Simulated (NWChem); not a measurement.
**PbS (SMILES [S][Pb]): TPSSh/jorge-DZP**

We compute a geometry optimisation of PbS. 

Program for the calculation: NWChem 7.3.0.

4 further runs of the same task are left out: 4 set aside as unsound or not needed.

## (1) The molecule

PbS has 2 atoms, charge 0, and is taken as a singlet. As SMILES, `[S][Pb]`. Geometry: the measured bond length. The run starts from this shape.

Bond lengths: S1–Pb2 2.287 Å.

## (2) A geometry optimisation at TPSSh/jorge-DZP

File test.nw:

```
start test
title "PbS TPSSh"
memory stack 880 mb heap 220 mb global 1100 mb
geometry units atomic
S      0.00000000     0.00000000     0.00000000
Pb     0.00000000     0.00000000     4.32154475
end
basis spherical bse
* library jorge-DZP
end
dft
xc xctpssh
grid fine
convergence energy 1e-08
maxiter 100
mulliken
print low
end
driver
tight
maxiter 40
end
task dft optimize
```

Launch:

```console
$ nwchem test.nw > test.out
```

**Question.** What will come out? Wanted: total energy at the end; bond length.

Answer, from the run:

At TPSSh/jorge-DZP:

| quantity | value |
| --- | --- |
| total energy at the end | -19913.60984 Eh |
| bond length | 2.306 Å |

At the final geometry: Bond lengths: S1–Pb2 2.306 Å. The optimisation took 4 steps and changed the energy by -0.004 eV. The measured bond length is 2.287 Å (Huber and Herzberg, Constants of Diatomic Molecules); the computed value is 0.020 Å (0.9 %) too high.

**Sources of the measured values.**

Huber and Herzberg, Constants of Diatomic Molecules quotes, for the gas: bond length 2.28686 Å.

Run time: the NWChem run behind this (2 atoms in its input) took 87 s of wall time on one thread of AMD EPYC 9R45 (Zen 5). The host was shared with other jobs, which can slow a run.
